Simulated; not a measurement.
# W3N4: field gradients as cell or settings change, part 3 of 4

Aim: follow the field gradients at the nuclei of W3N4 through further changes. The cell is a COD entry. Its positions were relaxed in an earlier run. Planned: z stretched by -2 %, ions relaxed; z stretched by -1 %, ions relaxed; z stretched by +1 %, ions relaxed; z stretched by +2 %, ions relaxed.

DFT, PBE, plane-wave PAW, default files, scalar-relativistic. Earlier steps stand in the parts before.

## 4. Z stretched by +1 %, ions relaxed

Input file input.yaml:

```yaml
crystal:
  lattice:
    - [4.122, 0.0, 0.0]
    - [0.0, 4.122, 0.0]
    - [0.0, 0.0, 4.16322]
  atoms:
    - { symbol: W, position: [0.5, 0.5, 0.0], spin: 2.0 }
    - { symbol: W, position: [0.0, 0.5, 0.5], spin: 2.0 }
    - { symbol: W, position: [0.5, 0.0, 0.5], spin: 2.0 }
    - { symbol: "N", position: [0.5, 0.5, 0.5] }
    - { symbol: "N", position: [0.5, 0.0, 0.0] }
    - { symbol: "N", position: [0.0, 0.5, 0.0] }
    - { symbol: "N", position: [0.0, 0.0, 0.5] }
magnetization:
  spin_polarized: true
kpoints:
  mp_grid: { grid: [11, 11, 11] }
scf:
  occupations: { method: fermi_dirac, width: 0.05 }
hamiltonian:
  xc: pbe
  pseudopotentials: { kind: paw }
output:
  forces: true
  stress: true
  populations: true
  efg:
    quadrupole_moments_barn: { "N": 0.02044 }
    contact_densities: true
relax:
  f_tol: 0.02
  max_steps: 60
```

Started as:

```
$ dft run input.yaml --threads 1 --pin off --max-ram 3072MiB --backend cpu --events-out ev --progress --plain --runs-dir out
```

The log of the run:

```text
Warning: output.stress: scf.convergence.dr2_threshold = 1e-7 eV (the SCF's general default) is looser than the 7e-10 eV advised for a printed stress (1e-10 eV for each atom of the cell: 7). What an SCF threshold leaves in a stress goes as its square root, and in the free energy as the threshold itself, and one threshold admits the most on a small cell: of the crystals measured, under no hybrid functional and no lock of the moments, on runs that ended without the residual-converged pass, on stresses that held no estimate of that error, the worst erred by over 100 MPa in a component at 1e-7 eV an atom and by under 5 at 1e-10. Every solve of this run answers to scf.convergence.dr2_threshold, and the tensor of one is reported: a single SCF on the reported geometry and on this run's grids (its basis.xc_grid and basis.ecutrho_ratio typed), with scf.convergence.dr2_threshold at 7e-10 eV or tighter, prints it and tightens no other solve. Else set scf.convergence.dr2_threshold to 7e-10 eV or tighter. The threshold is an SCF's pass mark: one that does not reach it within its budget of iterations ends unconverged, or closes short of it on a stop that the run arms, and scf.convergence.dr2_threshold's page says what that costs each kind of run
Warning: RAYON_NUM_THREADS=1 ignored (pool sized by the plan → 1); use --threads N
W: output.efg is read without spin–orbit coupling, which moves field gradients at and beside such atoms by some per cent and up to a factor of two; PAW files take it under magnetization.noncollinear and magnetization.spin_orbit
Engine: dft, x86_64-unknown-linux-gnu
Pseudopotentials: kind: paw
Pseudopotential: W, paw, valence charge 14, recommended cutoff 420 eV (normal), W.paw
Pseudopotential: N, paw, valence charge 5, recommended cutoff 420 eV (normal), N.paw
Functional definition: PBE
  parameter kappa = 0.804
  parameter beta = 0.06672455060314922
  exchange = pbe_x(kappa = kappa, mu = beta*pi^2/3)
  correlation = pbe_c(beta = beta)
Crystal: 7 atoms, lattice volume = 70.737 Å³
Basis set: ecut = 420 eV, 1357 PW (Γ), exchange–correlation on 60×60×60 points (8 copies of the dense FFT grid, shifted against one another)
Bands: 41, of which v1, the nominal top of the filled ones, is band 31 counted from 1 (30 counted from 0)
Symmetry: 16 space group operations
Space group: P4/mmm (ITA 123), of the structure as read, at distance tolerance 4.1e-5 Å
Magnetic group: BNS 123.339 (UNI 999), of the structure as read, at distance tolerance 4.1e-5 Å
k-points: 126 of 1331
Non-local potential: W, projectors of the file, l = 0: 3, l = 1: 2, l = 2: 2, l = 3: 1
Non-local potential: N, projectors of the file, l = 0: 2, l = 1: 2, l = 2: 1
PAW form: soft (Blöchl's): semilocal exchange-correlation on the pseudo side does not see the compensation charge
PAW one-centre angular grid: W, 590 points (default); XC on 64 Gauss nodes
PAW one-centre angular grid: N, 110 points (default); XC on 64 Gauss nodes
Initial density: superposition of atomic densities (chi_scale 0.1, normalization cell, long waves kept (reshape's long-wave potential 0.00 eV rms))
Starting moments: Σ|m| = 6 μB on 3 of 7 sites
Initial wavefunctions: pseudopotential atomic-orbital guess
Functional: x = pbe(κ = 0.804, μ = 0.2195149727645171), c = pbe(β = 0.06672455060314922)
SCF iter   1: F=—  HF=-32693.517620 eV  |F-HF|=—  |Δ(HF+E_count)|=         —  Δρ=9.10e-2 (↑9.10e-2 ↓7.91e-2)  dr2=2.05e1  dr2_m=7.50e-1  M=2.486 μB ∫|m|=2.846 μB  β_m=0.30  ethr=3.10e-3  ⟨swp⟩=6.5  Hψ=42510  notcnv=0
Mixer restart at iter 1: flushing history
preconditioner: auto → Kerker (q_TF=auto, 2.669 Å⁻¹)  [metal: Δε(μ)=0.003 eV  Ē_g=11.666 eV  σ=0.050 eV  W_gap=0.02  n_scr=26 (ndim 8)  ℏωp=27.2 eV  f_vac=0.000  D(μ)=3.15/eV (n_scr^D=26)]
spin=Collinear: Kerker preconditioning applied to the charge; magnetization (m = ρ↑ − ρ↓) channel mixes plain (no charge-response kernel on spin).
SCF iter   2: F=—  HF=-32690.276347 eV  |F-HF|=—  |Δ(HF+E_count)|=    3.24e0  Δρ=5.51e-2 (↑5.51e-2 ↓4.39e-2)  dr2=5.95e0  dr2_m=4.76e-1  M=2.058 μB ∫|m|=2.497 μB  β_m=0.47  ethr=3.10e-3  ⟨swp⟩=2.9  Hψ=20119  notcnv=0  defer=406
SCF iter   3: F=—  HF=-32689.604259 eV  |F-HF|=—  |Δ(HF+E_count)|=   6.72e-1  Δρ=2.02e-2 (↑2.02e-2 ↓1.88e-2)  dr2=1.91e-1  dr2_m=1.34e-1  M=1.248 μB ∫|m|=1.714 μB  β_m=0.74  ethr=3.10e-3  ⟨swp⟩=3.1  Hψ=20509  notcnv=0  defer=405
SCF iter   4: F=—  HF=-32690.551017 eV  |F-HF|=—  |Δ(HF+E_count)|=         —  Δρ=1.21e-2 (↑1.10e-2 ↓1.21e-2)  dr2=2.19e-2  dr2_m=8.32e-2  M=0.164 μB ∫|m|=0.398 μB  β_m=0.74  ethr=3.08e-4  ⟨swp⟩=2.7  Hψ=19448  notcnv=0  defer=447
Mixer restart at iter 4: flushing history
SCF iter   5: F=—  HF=-32690.545565 eV  |F-HF|=—  |Δ(HF+E_count)|=   5.45e-3  Δρ=5.26e-3 (↑5.26e-3 ↓4.91e-3)  dr2=8.14e-3  dr2_m=1.58e-2  M=0.072 μB ∫|m|=0.203 μB  β_m=0.87  ethr=3.53e-5  ⟨swp⟩=2.6  Hψ=19521  notcnv=0  defer=451
SCF iter   6: F=—  HF=-32690.548714 eV  |F-HF|=—  |Δ(HF+E_count)|=   3.15e-3  Δρ=1.40e-3 (↑6.45e-4 ↓1.40e-3)  dr2=3.37e-3  dr2_m=3.32e-4  M=0.007 μB ∫|m|=0.035 μB  β_m=0.87  ethr=1.31e-5  ⟨swp⟩=2.0  Hψ=18603  notcnv=0  defer=451
SCF iter   7: F=—  HF=-32690.549048 eV  |F-HF|=—  |Δ(HF+E_count)|=   3.34e-4  Δρ=5.33e-4 (↑5.33e-4 ↓3.46e-4)  dr2=7.01e-4  dr2_m=3.97e-5  M=-0.000 μB ∫|m|=0.010 μB  β_m=0.94  ethr=5.43e-6  ⟨swp⟩=1.9  Hψ=13804  notcnv=0  defer=449
SCF iter   8: F=—  HF=-32690.549337 eV  |F-HF|=—  |Δ(HF+E_count)|=   2.89e-4  Δρ=1.97e-4 (↑1.85e-4 ↓1.97e-4)  dr2=1.60e-4  dr2_m=3.19e-6  M=-0.001 μB ∫|m|=0.003 μB  β_m=0.95  ethr=1.13e-6  ⟨swp⟩=2.0  Hψ=15133  notcnv=0  defer=452
SCF iter   9: F=—  HF=-32690.549382 eV  |F-HF|=—  |Δ(HF+E_count)|=   4.55e-5  Δρ=9.37e-5 (↑9.37e-5 ↓8.47e-5)  dr2=1.54e-5  dr2_m=2.96e-6  M=-0.001 μB ∫|m|=0.003 μB  β_m=0.97  ethr=2.58e-7  ⟨swp⟩=2.0  Hψ=14877  notcnv=0  defer=452
SCF iter  10: F=—  HF=-32690.550930 eV  |F-HF|=—  |Δ(HF+E_count)|=   1.55e-3  Δρ=2.48e-5 (↑2.02e-5 ↓2.48e-5)  dr2=7.73e-7  dr2_m=1.19e-7  M=0.000 μB ∫|m|=0.000 μB  β_m=0.99  ethr=2.49e-8  ⟨swp⟩=3.2  Hψ=20048  notcnv=0  defer=452
SCF iter  11: F=—  HF=-32690.550930 eV  |F-HF|=—  |Δ(HF+E_count)|=   4.55e-7  Δρ=6.04e-6 (↑6.04e-6 ↓5.42e-6)  dr2=1.09e-7  dr2_m=2.70e-9  M=-0.000 μB ∫|m|=0.000 μB  β_m=0.99  ethr=1.25e-9  ⟨swp⟩=2.0  Hψ=15181  notcnv=0  defer=452
SCF iter  12: F=—  HF=-32690.550930 eV  |F-HF|=—  |Δ(HF+E_count)|=   2.36e-8  Δρ=3.64e-6 (↑3.56e-6 ↓3.64e-6)  dr2=3.42e-8  dr2_m=1.72e-10  M=-0.000 μB ∫|m|=0.000 μB  β_m=0.83  ethr=1.75e-10  ⟨swp⟩=2.1  Hψ=14892  notcnv=0  defer=452
SCF iter  13: F=—  HF=-32690.550930 eV  |F-HF|=—  |Δ(HF+E_count)|=   5.01e-9  Δρ=1.21e-6 (↑1.21e-6 ↓1.20e-6)  dr2=5.59e-9  dr2_m=5.06e-11  M=-0.000 μB ∫|m|=0.000 μB  β_m=0.92  ethr=5.52e-11  ⟨swp⟩=2.0  Hψ=14464  notcnv=0  defer=452
SCF iter  14: F=-32690.550930 eV  HF=-32690.550930 eV  |F-HF|=8.53e-9  |Δ(HF+E_count)|=   5.77e-9  Δρ=1.30e-6 (↑1.30e-6 ↓1.29e-6)  dr2=9.69e-9  dr2_m=3.09e-11  M=0.000 μB ∫|m|=0.000 μB  ethr=9.01e-12  ⟨swp⟩=1.5  Hψ=26917  notcnv=0
WARN: the starting moments were not kept: the SCF closed with an absolute magnetisation of 7.1e-6 μB, where they sum to 6 μB in size (3 sites). That is at most 0.1 of that sum. Measured as dr2_m measures the in/out step, that magnetisation stands 7.1e-12 eV from none, at or under the dr2_threshold of 1.0e-7 eV: it is no larger than a step whose dr2_m would equal this threshold. The system may hold no moment; this SCF shows only that its start led to no more than that. To try another start: raise the starting moments (crystal.atoms[].spin, magnetization.per_species, magnetization.initial_magnetization, or on a non-collinear deck that types none of these the spinor_matrix: blocks that start its atoms; where the total moment is fixed, keep their sum and leave initial_magnetization as it is; typed ones take the place of any that the run laid by itself, positive ones on a crystal's lanthanoids without a Hubbard term where scf.initial_density.shell_occupations: [] is typed) or, if the notice of its spin-set hold's release reads "site moments contracting" or "site moments show no strong build", lengthen the hold (scf.mixing.spin_hold: { on: { confirm: 4 } }). Each may lead to a state that holds a moment. A second SCF, from the converged charge density, with the starting moments and any scf.initial_density.shell_occupations laid on it anew, would have followed, and was not run: the deck does not ask for one (magnetization.retry_lost_moments is false, the default). To let it run, set magnetization.retry_lost_moments: true and run the deck again, where that key's refused combinations let it; where memory then withholds it, that run's warning says so.
SCF 1 converged in 14 iterations: F = -32690.550930 eV  dr2 = 9.69e-9
relax step   1: F+E_penalty+E_count = -32690.55093024 eV  Δ(F+E_penalty+E_count) = +0.000e0 eV  max|allowed force component| = 3.257e-29 eV/Å  Δτ_max = 0.0000 Å  (14 SCF iters, accepted)
NSCF: frozen V_eff on 126 k-points
the search or the solves at the SCF's close seem to have found levels that the self-consistency loop had missed (the run counts 1). By its estimate they hold under 1e-12 electrons; where the run keeps them, the occupations were computed again with them
SCF converged after 14 iterations
Magnetization: 0.0000 μB (31.0000 up, 31.0000 down)
Absolute magnetization: 0.0000 μB (∫|ρ↑−ρ↓|, with the PAW one-centre terms)
Spin contamination: 0.0000 ħ² per cell (⟨S²⟩ above its minimum at these occupations)
Per-site moments (μB) at R_I (Å): [(3.6552872757940834e-7, 0.8501625), (8.695291622063687e-7, 0.8501625), (8.695291623539155e-7, 0.8501625), (-1.6696071650396485e-6, 0.8501625), (2.0141780002615392e-7, 0.8501625), (2.014177998963688e-7, 0.8501625), (8.67152972299126e-8, 0.8501625)]
Free energy (F): -32690.550930 eV
Harris-Foulkes:  -32690.550930 eV  (|F-HF|=8.53e-9)
Internal energy: -32690.528392 eV  (E = F + TS)
E sigma→0 (E₀):  -32690.539661 eV
Entropy (-TS):   -0.022538 eV (-3.220 meV/atom)
Fermi energy:    20.140525 eV
--- Per-component energies (eV) ---
  E_band       = -224.315355
  E_kinetic    = 1894.919946
  E_local      = -2844.794403  (includes V_loc(G=0)·N_el)
  E_nonlocal   = 182.654594
  E_hartree    = 1011.918155
  E_xc         = -1046.152241
  E_vxc        = -1028.700991  (∫ρ·V_xc dr)
  E_paw        = -26197.293293  (= ΣΔE_a)
  E_vpaw       = -452.230914  (= ΣTr[D̂ρ^β])
  E_aug_tail   = 0.000269  (compensation charges beyond the density's cutoff)
  E_ewald      = -5691.781418
  E_smearing   = -0.022538  (= −TS)
  E_closure    = 0.000000  (closes the sum)
  Σ components = -32690.550930   (vs F -32690.550930, Δ=0.00e0)
--- Forces (eV/Å), atoms counted from 1 ---
  atom   1  W      0.00000000    -0.00000000     0.00000000
  atom   2  W      0.00000000     0.00000000     0.00000000
  atom   3  W     -0.00000000     0.00000000     0.00000000
  atom   4  N      0.00000000     0.00000000     0.00000000
  atom   5  N     -0.00000000     0.00000000     0.00000000
  atom   6  N      0.00000000     0.00000000     0.00000000
  atom   7  N      0.00000000     0.00000000     0.00000000
  max |Σ_I F_I| component: 9.23e-29 eV/Å
--- Stress (GPa, compression-positive) ---
       25.394023       0.000000       0.000000
        0.000000      25.394023       0.000000
        0.000000       0.000000      17.130539
  P = ⅓ Tr σ = 22.6395 GPa (226.395 kbar)
--- PAW observables at the nuclei: V_zz in 10²¹ V/m², potentials from the cell's mean, atoms counted from 1 ---
  atom   1  W  V_zz =   +18.970151   η = 0.0000   by run symmetry: allowed
            electrostatic potential = -14815.581232 V   contact ρ = 8821992.389509 e/Å³   contact ρ_s (e/Å³): all electrons -0.000007, valence -0.000012
  atom   2  W  V_zz =   +10.608094   η = 0.6844   by run symmetry: allowed
            electrostatic potential = -14815.589034 V   contact ρ = 8821990.463989 e/Å³   contact ρ_s (e/Å³): all electrons +0.000005, valence +0.000003
  atom   3  W  V_zz =   +10.608094   η = 0.6844   by run symmetry: allowed
            electrostatic potential = -14815.589034 V   contact ρ = 8821990.463989 e/Å³   contact ρ_s (e/Å³): all electrons +0.000005, valence +0.000003
  atom   4  N  V_zz =    +0.369387   η = 0.0000   by run symmetry: allowed   C_q = +0.1826 MHz
            electrostatic potential = -527.530605 V   contact ρ = 1413.031184 e/Å³   contact ρ_s (e/Å³): all electrons -0.000016, valence -0.000018
  atom   5  N  V_zz =    +0.443385   η = 0.0664   by run symmetry: allowed   C_q = +0.2191 MHz
            electrostatic potential = -528.992666 V   contact ρ = 1414.896759 e/Å³   contact ρ_s (e/Å³): all electrons +0.000003, valence +0.000004
  atom   6  N  V_zz =    +0.443385   η = 0.0664   by run symmetry: allowed   C_q = +0.2191 MHz
            electrostatic potential = -528.992666 V   contact ρ = 1414.896759 e/Å³   contact ρ_s (e/Å³): all electrons +0.000003, valence +0.000004
  atom   7  N  V_zz =    +0.068784   η = 0.0000   by run symmetry: allowed   C_q = +0.0340 MHz
            electrostatic potential = -528.976320 V   contact ρ = 1414.884230 e/Å³   contact ρ_s (e/Å³): all electrons +0.000003, valence +0.000003
--- Band table (eV; the first three rows and the last of 252) ---
  k-point 0 ↑: bands = ["-55.5226", "-55.4376", "-55.4366", "-20.2679", "-20.2679", "-20.2556", "-19.7035", "-19.7035", "-19.6911", "-19.5563", "-19.5563", "-19.5505", "0.2333", "2.5536", "3.6171", "3.7130", "13.4720", "13.5793", "13.5793", "14.3848", "14.4156", "14.4156", "15.7759", "15.8400", "15.8400", "16.6932", "16.7161", "16.7161", "17.9483", "18.0098", "18.0098", "19.2875", "19.3187", "19.3187", "19.8539", "19.9764", "21.7055", "23.0542", "23.0542", "23.1519", "24.2644"]
  k-point 1 ↑: bands = ["-55.5212", "-55.4391", "-55.4366", "-20.2614", "-20.2614", "-20.2451", "-19.7055", "-19.7055", "-19.6927", "-19.5662", "-19.5613", "-19.5613", "0.2995", "2.6052", "3.6229", "3.7792", "13.2334", "13.5268", "13.5268", "14.2888", "14.2888", "14.4097", "15.3550", "16.0363", "16.0363", "16.2561", "16.7807", "16.7807", "17.6251", "17.7469", "17.7469", "19.2214", "19.6662", "19.6662", "20.0130", "20.5196", "21.9751", "22.9844", "22.9844", "23.1525", "24.3264"]
  k-point 2 ↑: bands = ["-55.5169", "-55.4433", "-55.4365", "-20.2432", "-20.2432", "-20.2143", "-19.7119", "-19.7119", "-19.6970", "-19.6108", "-19.5743", "-19.5743", "0.4843", "2.7463", "3.6410", "3.9651", "12.6130", "13.3889", "13.3889", "14.0680", "14.0680", "14.4091", "14.4789", "15.2885", "16.2872", "16.2872", "17.1236", "17.1236", "17.2183", "17.3278", "17.3278", "19.0444", "20.0797", "20.3348", "20.3348", "21.6519", "22.4479", "22.7574", "22.7574", "23.1543", "24.5150"]
  k-point 125 ↓: bands = ["-55.4670", "-55.4656", "-55.4636", "-20.7077", "-20.1105", "-20.0769", "-20.0758", "-19.7020", "-19.6876", "-19.4455", "-19.4450", "-19.4436", "3.2796", "5.3204", "5.3781", "5.3998", "9.0661", "9.0805", "9.1253", "11.2765", "12.1059", "12.1069", "12.1604", "12.3047", "12.3081", "12.3528", "17.0826", "17.2895", "21.1930", "21.2447", "21.4264", "21.6851", "21.9346", "21.9651", "22.7971", "22.9234", "23.0939", "25.9704", "26.3720", "26.4214", "26.4258"]
--- Relaxed structure (1 steps of the walk, 1 accepted, 0 SCFs on fresh bases) ---
  F+E_penalty+E_count = -32690.55093024 eV   max|allowed force component| = 3.257e-29 eV/Å
  atoms:
    - { symbol: W, position: [0.5, 0.5, 0.0] }
    - { symbol: W, position: [0.0, 0.5, 0.5] }
    - { symbol: W, position: [0.5, 0.0, 0.5] }
    - { symbol: N, position: [0.5, 0.5, 0.5] }
    - { symbol: N, position: [0.5, 0.0, 0.0] }
    - { symbol: N, position: [0.0, 0.5, 0.0] }
    - { symbol: N, position: [0.0, 0.0, 0.5] }
--- Löwdin populations: 7 sites ---
  site symbol       q [e]    m [muB]
     0      W     12.9985     0.0000
     1      W     13.0051     0.0000
     2      W     13.0051     0.0000
     3      N      5.6561    -0.0000
     4      N      5.6903     0.0000
     5      N      5.6903     0.0000
     6      N      5.6829    -0.0000
  spilling = 0.004383 (of n_electrons = 62.000000)
```

Wall time 52 s (1 thread of Intel Xeon Platinum 8488C (Sapphire Rapids), shared host); peak memory 0.94 GiB.

No atom moved: the forces were under the tolerance from the start.

State: no gap over 0.1 eV on the mesh, largest force 0.000 eV/Å, pressure 22.6 GPa.

What changed since step 2 (V_zz in 10²¹ V/m²):

```
site  atoms  V_zz, step 2  V_zz, step 4  η, step 2  η, step 4
  W1      1          1.93         18.97       0.00       0.00
  W2   2, 3         19.95         10.61       0.80       0.68
  N4      4         -0.77          0.37       0.00       0.00
  N5   5, 6         -0.77          0.44       0.49       0.07
  N7      7         -0.41         0.069       0.00       0.00
```

The sizes of the gradients above 0.15 moved by 52 % in the median, over a factor of two at the site that moves most (small gradients counted from 0.15; W1, 1.93 to 18.97), with a change of sign at N4, N5, N7.

[end of part 3 of 4]
